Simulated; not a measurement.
Geometry optimisation, DFT PBE, scalar-relativistic, plane waves, PAW.

Input file:

```yaml
crystal:
  lattice:
    - [0.0, 3.822, 3.822]
    - [3.822, 0.0, 3.822]
    - [3.822, 3.822, 0.0]
  atoms:
    - { symbol: Mg, position: [0.0, 0.0, 0.0] }
    - { symbol: O, position: [0.25, 0.25, 0.25] }
    - { symbol: Mg, position: [0.0, 0.0, 0.5] }
    - { symbol: O, position: [0.25, 0.25, 0.75] }
    - { symbol: Mg, position: [0.0, 0.5, 0.0] }
    - { symbol: O, position: [0.25, 0.75, 0.25] }
    - { symbol: Mg, position: [0.0, 0.5, 0.5] }
    - { symbol: O, position: [0.25, 0.75, 0.75] }
    - { symbol: Mg, position: [0.5, 0.0, 0.0] }
    - { symbol: O, position: [0.75, 0.25, 0.25] }
    - { symbol: Mg, position: [0.5, 0.0, 0.5] }
    - { symbol: O, position: [0.75, 0.25, 0.75] }
    - { symbol: Mg, position: [0.5, 0.5, 0.0] }
    - { symbol: O, position: [0.75, 0.75, 0.25] }
    - { symbol: Mg, position: [0.5, 0.5, 0.5] }
    - { symbol: O, position: [0.75, 0.75, 0.75] }
    - { symbol: "N", position: [0.8753571, 0.3765374, 0.8706791], spin: 1.0 }
magnetization:
  spin_polarized: true
basis:
  ecutwfc: 420.0
kpoints:
  mp_grid: { grid: [2, 2, 2] }
hamiltonian:
  xc: pbe
  pseudopotentials: { kind: paw, paw: { folder: soft_1 } }
scf:
  occupations: { method: fermi_dirac, width: 0.02 }
  lower_state_search: "off"
relax:
  f_tol: 0.03
  max_steps: 60
  adjacent_minimum: "off"
```

Command:

```bash
$ dft run input.yaml --threads 2 --pin off --max-ram 5120MiB --backend cpu --events-out ev --progress --plain --runs-dir out
```

Question: Where does it end, and by what steps?

Answer: It converged. Limits of this set-up: coarse k mesh, a small cell, in which the defect meets its images. After 5 steps the energy has fallen by 5.189 eV; O12 moved furthest, 0.19 Å.

```
step  energy less start (eV)  largest force component (eV/Å)  accepted
   0                  0.0000                           6.083       yes
   1                 -3.4953                           3.402       yes
   2                 -5.1544                           0.552       yes
   3                 -5.1800                           0.237       yes
   4                 -5.1889                           0.031       yes
   5                 -5.1890                           0.001       yes
```

```xyz
17
Lattice="0.0000 3.8220 3.8220 3.8220 0.0000 3.8220 3.8220 3.8220 0.0000" Properties=species:S:1:pos:R:3
Mg -0.056 0.055 -0.055
O 1.904 1.917 1.905
Mg 1.893 1.927 0.018
O 3.710 3.933 2.023
Mg 1.966 0.055 1.967
O 3.828 1.917 3.829
Mg 3.766 1.855 1.967
O 5.726 3.814 3.829
Mg 0.017 1.927 1.894
O 2.022 3.933 3.711
Mg 1.893 3.804 1.894
O 3.710 5.620 3.711
Mg 1.966 1.855 3.767
O 3.828 3.814 5.727
Mg 3.839 3.804 3.840
O 5.844 5.620 5.845
N 4.777 6.688 4.778
```

Whether the end is a true minimum wasn't checked by a vibrational analysis.

Time of the run: 17 s on 2 threads of AMD EPYC 7R13 Processor (Zen 3), with other jobs on the host, peak memory 0.52 GiB.
